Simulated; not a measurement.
**Molecular dynamics of La$_{4}$Si$_{12}$HRu$_{4}$**

Input:

```yaml
accuracy: low
crystal:
  lattice:
    - [0.0, 0.0, -9.964465]
    - [-4.265457, 4.265457, 0.0]
    - [4.265457, 4.265457, -9.964465]
  atoms:
    - { symbol: La, position: [0.4976389, 0.50545188, 0.0053812] }
    - { symbol: Si, position: [0.06700587, 0.5104578, 0.01130687] }
    - { symbol: Si, position: [0.97479501, 0.24322002, 0.25948925] }
    - { symbol: Si, position: [0.98397501, 0.75020623, 0.25044917] }
    - { symbol: Ru, position: [0.84164451, 0.49974361, -0.00068935] }
    - { symbol: La, position: [0.4950051, 0.49408857, 0.50180535] }
    - { symbol: Si, position: [0.07618542, 0.50270607, 0.50270841] }
    - { symbol: Si, position: [0.98241319, 0.24970383, 0.75093072] }
    - { symbol: Si, position: [0.98311818, 0.75155681, 0.75157196] }
    - { symbol: Ru, position: [0.83824197, 0.50086811, 0.50128683] }
    - { symbol: La, position: [0.00245543, 0.00207033, -0.00570265] }
    - { symbol: Si, position: [0.57678612, 0.00307725, 0.00248117] }
    - { symbol: Si, position: [0.48478235, 0.74872553, 0.25051416] }
    - { symbol: Si, position: [0.48433732, 0.25158297, 0.25047689] }
    - { symbol: Ru, position: [0.33833452, 0.00082857, 0.00162215] }
    - { symbol: La, position: [-0.00473705, 0.00256584, 0.5025045] }
    - { symbol: Si, position: [0.59137833, -0.01757582, 0.48268664] }
    - { symbol: Si, position: [0.48894527, 0.75767703, 0.74517218] }
    - { symbol: Si, position: [0.46687263, 0.28317759, 0.78391981] }
    - { symbol: Ru, position: [0.33955929, -0.00051074, 0.49909478] }
    - { symbol: H, position: [0.40187744, 0.19748469, 0.69871637] }
basis:
  ecutwfc: 420.0
kpoints:
  mp_grid: { grid: [3, 2, 2] }
hamiltonian:
  xc: pbe
scf:
  occupations: { method: fermi_dirac, width: 0.15 }
  lower_state_search: "off"
md:
  timestep: 0.5
  n_steps: 120
  ensemble: nvt_langevin
  temperature: 1500.0
  initial_velocities: maxwell_boltzmann
  seed: 191649
  friction: 0.01
```

Command:

```bash
$ dft run input.yaml --threads 2 --pin off --max-ram 5120MiB --backend cpu --events-out ev --progress --plain --runs-dir out
```

It starts from a relaxed structure.

Output, in part (one step line in 2):

```
md step     0: t =     0.00 fs  T =  1428.6 K  F+E_penalty+E_count = -56174.43683543 eV  E_kin = 3.877800 eV  (8 SCF iters)
md step     2: t =     1.00 fs  T =  1428.4 K  F+E_penalty+E_count = -56174.42107209 eV  E_kin = 3.877341 eV  (6 SCF iters)
md step     4: t =     2.00 fs  T =  1397.0 K  F+E_penalty+E_count = -56174.37525388 eV  E_kin = 3.792186 eV  (6 SCF iters)
md step     6: t =     3.00 fs  T =  1297.1 K  F+E_penalty+E_count = -56174.30515578 eV  E_kin = 3.521013 eV  (4 SCF iters)
md step     8: t =     4.00 fs  T =  1291.8 K  F+E_penalty+E_count = -56174.21011407 eV  E_kin = 3.506446 eV  (4 SCF iters)
md step    10: t =     5.00 fs  T =  1208.1 K  F+E_penalty+E_count = -56174.10173615 eV  E_kin = 3.279291 eV  (6 SCF iters)
md step    12: t =     6.00 fs  T =  1237.7 K  F+E_penalty+E_count = -56173.99155414 eV  E_kin = 3.359727 eV  (4 SCF iters)
md step    14: t =     7.00 fs  T =  1279.7 K  F+E_penalty+E_count = -56173.88245392 eV  E_kin = 3.473645 eV  (4 SCF iters)
md step    16: t =     8.00 fs  T =  1257.3 K  F+E_penalty+E_count = -56173.78091786 eV  E_kin = 3.412869 eV  (4 SCF iters)
md step    18: t =     9.00 fs  T =  1220.4 K  F+E_penalty+E_count = -56173.68659854 eV  E_kin = 3.312819 eV  (4 SCF iters)
md step    20: t =    10.00 fs  T =  1161.6 K  F+E_penalty+E_count = -56173.59811633 eV  E_kin = 3.153101 eV  (6 SCF iters)
md step    22: t =    11.00 fs  T =  1096.7 K  F+E_penalty+E_count = -56173.51078517 eV  E_kin = 2.976908 eV  (4 SCF iters)
md step    24: t =    12.00 fs  T =  1127.5 K  F+E_penalty+E_count = -56173.42049988 eV  E_kin = 3.060611 eV  (4 SCF iters)
md step    26: t =    13.00 fs  T =  1025.8 K  F+E_penalty+E_count = -56173.32821886 eV  E_kin = 2.784503 eV  (4 SCF iters)
md step    28: t =    14.00 fs  T =   998.5 K  F+E_penalty+E_count = -56173.22766191 eV  E_kin = 2.710280 eV  (4 SCF iters)
md step    30: t =    15.00 fs  T =  1033.7 K  F+E_penalty+E_count = -56173.11989264 eV  E_kin = 2.805940 eV  (6 SCF iters)
md step    32: t =    16.00 fs  T =   995.1 K  F+E_penalty+E_count = -56173.00397271 eV  E_kin = 2.701064 eV  (4 SCF iters)
md step    34: t =    17.00 fs  T =   941.1 K  F+E_penalty+E_count = -56172.88744590 eV  E_kin = 2.554444 eV  (4 SCF iters)
md step    36: t =    18.00 fs  T =   984.8 K  F+E_penalty+E_count = -56172.76666099 eV  E_kin = 2.673127 eV  (4 SCF iters)
md step    38: t =    19.00 fs  T =   935.0 K  F+E_penalty+E_count = -56172.65082399 eV  E_kin = 2.537957 eV  (4 SCF iters)
md step    40: t =    20.00 fs  T =   945.8 K  F+E_penalty+E_count = -56172.53511078 eV  E_kin = 2.567435 eV  (6 SCF iters)
md step    42: t =    21.00 fs  T =   959.5 K  F+E_penalty+E_count = -56172.41716105 eV  E_kin = 2.604437 eV  (4 SCF iters)
md step    44: t =    22.00 fs  T =   903.5 K  F+E_penalty+E_count = -56172.29176020 eV  E_kin = 2.452539 eV  (4 SCF iters)
md step    46: t =    23.00 fs  T =   874.8 K  F+E_penalty+E_count = -56172.16502561 eV  E_kin = 2.374487 eV  (4 SCF iters)
md step    48: t =    24.00 fs  T =   849.5 K  F+E_penalty+E_count = -56172.05820765 eV  E_kin = 2.305965 eV  (5 SCF iters)
md step    50: t =    25.00 fs  T =   882.5 K  F+E_penalty+E_count = -56171.96725905 eV  E_kin = 2.395530 eV  (6 SCF iters)
md step    52: t =    26.00 fs  T =   883.7 K  F+E_penalty+E_count = -56171.89148834 eV  E_kin = 2.398889 eV  (4 SCF iters)
md step    54: t =    27.00 fs  T =   838.8 K  F+E_penalty+E_count = -56171.83022643 eV  E_kin = 2.276770 eV  (4 SCF iters)
md step    56: t =    28.00 fs  T =   839.1 K  F+E_penalty+E_count = -56171.78219925 eV  E_kin = 2.277650 eV  (4 SCF iters)
md step    58: t =    29.00 fs  T =   851.6 K  F+E_penalty+E_count = -56171.74315811 eV  E_kin = 2.311513 eV  (4 SCF iters)
md step    60: t =    30.00 fs  T =   901.7 K  F+E_penalty+E_count = -56171.72300075 eV  E_kin = 2.447633 eV  (6 SCF iters)
md step    62: t =    31.00 fs  T =   897.9 K  F+E_penalty+E_count = -56171.71474211 eV  E_kin = 2.437399 eV  (4 SCF iters)
md step    64: t =    32.00 fs  T =   898.3 K  F+E_penalty+E_count = -56171.71296614 eV  E_kin = 2.438266 eV  (4 SCF iters)
md step    66: t =    33.00 fs  T =   889.9 K  F+E_penalty+E_count = -56171.71775130 eV  E_kin = 2.415664 eV  (4 SCF iters)
md step    68: t =    34.00 fs  T =   905.0 K  F+E_penalty+E_count = -56171.72671886 eV  E_kin = 2.456523 eV  (4 SCF iters)
md step    70: t =    35.00 fs  T =   898.9 K  F+E_penalty+E_count = -56171.73656902 eV  E_kin = 2.440008 eV  (6 SCF iters)
md step    72: t =    36.00 fs  T =   866.2 K  F+E_penalty+E_count = -56171.74578687 eV  E_kin = 2.351174 eV  (4 SCF iters)
md step    74: t =    37.00 fs  T =   818.6 K  F+E_penalty+E_count = -56171.74375943 eV  E_kin = 2.222167 eV  (4 SCF iters)
md step    76: t =    38.00 fs  T =   828.3 K  F+E_penalty+E_count = -56171.73623359 eV  E_kin = 2.248380 eV  (4 SCF iters)
md step    78: t =    39.00 fs  T =   852.2 K  F+E_penalty+E_count = -56171.72991771 eV  E_kin = 2.313192 eV  (4 SCF iters)
md step    80: t =    40.00 fs  T =   834.4 K  F+E_penalty+E_count = -56171.71078249 eV  E_kin = 2.264916 eV  (6 SCF iters)
md step    82: t =    41.00 fs  T =   896.3 K  F+E_penalty+E_count = -56171.68458123 eV  E_kin = 2.432985 eV  (4 SCF iters)
md step    84: t =    42.00 fs  T =   881.2 K  F+E_penalty+E_count = -56171.66256484 eV  E_kin = 2.392088 eV  (5 SCF iters)
md step    86: t =    43.00 fs  T =   897.8 K  F+E_penalty+E_count = -56171.64298330 eV  E_kin = 2.437104 eV  (4 SCF iters)
md step    88: t =    44.00 fs  T =   878.9 K  F+E_penalty+E_count = -56171.64172453 eV  E_kin = 2.385850 eV  (4 SCF iters)
md step    90: t =    45.00 fs  T =   926.8 K  F+E_penalty+E_count = -56171.66395095 eV  E_kin = 2.515641 eV  (6 SCF iters)
md step    92: t =    46.00 fs  T =   969.6 K  F+E_penalty+E_count = -56171.69570750 eV  E_kin = 2.631919 eV  (4 SCF iters)
md step    94: t =    47.00 fs  T =   912.6 K  F+E_penalty+E_count = -56171.72579845 eV  E_kin = 2.477100 eV  (4 SCF iters)
md step    96: t =    48.00 fs  T =   959.9 K  F+E_penalty+E_count = -56171.76753490 eV  E_kin = 2.605562 eV  (4 SCF iters)
md step    98: t =    49.00 fs  T =  1015.8 K  F+E_penalty+E_count = -56171.81083294 eV  E_kin = 2.757335 eV  (4 SCF iters)
md step   100: t =    50.00 fs  T =  1037.5 K  F+E_penalty+E_count = -56171.83924840 eV  E_kin = 2.816143 eV  (6 SCF iters)
md step   102: t =    51.00 fs  T =   997.1 K  F+E_penalty+E_count = -56171.85510607 eV  E_kin = 2.706703 eV  (4 SCF iters)
md step   104: t =    52.00 fs  T =   991.3 K  F+E_penalty+E_count = -56171.86009734 eV  E_kin = 2.690806 eV  (4 SCF iters)
md step   106: t =    53.00 fs  T =  1056.9 K  F+E_penalty+E_count = -56171.86261469 eV  E_kin = 2.868786 eV  (4 SCF iters)
md step   108: t =    54.00 fs  T =  1073.1 K  F+E_penalty+E_count = -56171.85925347 eV  E_kin = 2.912844 eV  (4 SCF iters)
md step   110: t =    55.00 fs  T =  1052.2 K  F+E_penalty+E_count = -56171.84892629 eV  E_kin = 2.856200 eV  (6 SCF iters)
md step   112: t =    56.00 fs  T =  1063.4 K  F+E_penalty+E_count = -56171.83909808 eV  E_kin = 2.886465 eV  (4 SCF iters)
md step   114: t =    57.00 fs  T =  1087.8 K  F+E_penalty+E_count = -56171.83042958 eV  E_kin = 2.952753 eV  (4 SCF iters)
md step   116: t =    58.00 fs  T =  1043.5 K  F+E_penalty+E_count = -56171.82672242 eV  E_kin = 2.832603 eV  (4 SCF iters)
md step   118: t =    59.00 fs  T =  1087.4 K  F+E_penalty+E_count = -56171.83110195 eV  E_kin = 2.951579 eV  (4 SCF iters)
md step   120: t =    60.00 fs  T =  1131.9 K  F+E_penalty+E_count = -56171.83135775 eV  E_kin = 3.072528 eV  (6 SCF iters)
```

The run went to its last step. The mean temperature of the second half is 36 % below the set value. A run of 0.06 ps of so small a system gives no equilibrium averages. Limits of this set-up: coarse k mesh, odd electron count without spin, low accuracy level.

Mean squared displacements from the first frame to the last, about the centre of mass: La 0.08 Å², Si 0.03 Å², Ru 0.05 Å², H 0.05 Å².

Last frame:

```xyz
21
Lattice="0.0000 0.0000 -9.9645 -4.2655 4.2655 0.0000 4.2655 4.2655 -9.9645" Properties=species:S:1:pos:R:3
La -2.097 2.024 -5.236
Si -1.917 2.333 -0.983
Si 0.226 2.400 -12.272
Si -2.210 4.250 -12.221
Ru -2.115 2.024 -8.541
La 0.046 4.345 -9.751
Si -0.021 4.385 -5.943
Si 2.070 4.117 -17.253
Si 0.028 6.571 -17.336
Ru 0.169 4.424 -13.489
La -0.080 0.022 0.320
Si -0.145 -0.047 -5.800
Si -2.218 4.172 -7.352
Si -0.024 2.065 -7.254
Ru -0.033 0.278 -3.480
La 1.935 1.901 -4.819
Si 2.125 1.992 -10.752
Si -0.122 6.511 -12.372
Si 2.223 4.662 -12.451
Ru 2.119 2.024 -8.433
H 2.088 3.620 -11.081
```

Time of the run: 17 min on 2 threads of Arm Neoverse V2 (shared host), peak memory 1.2 GiB.
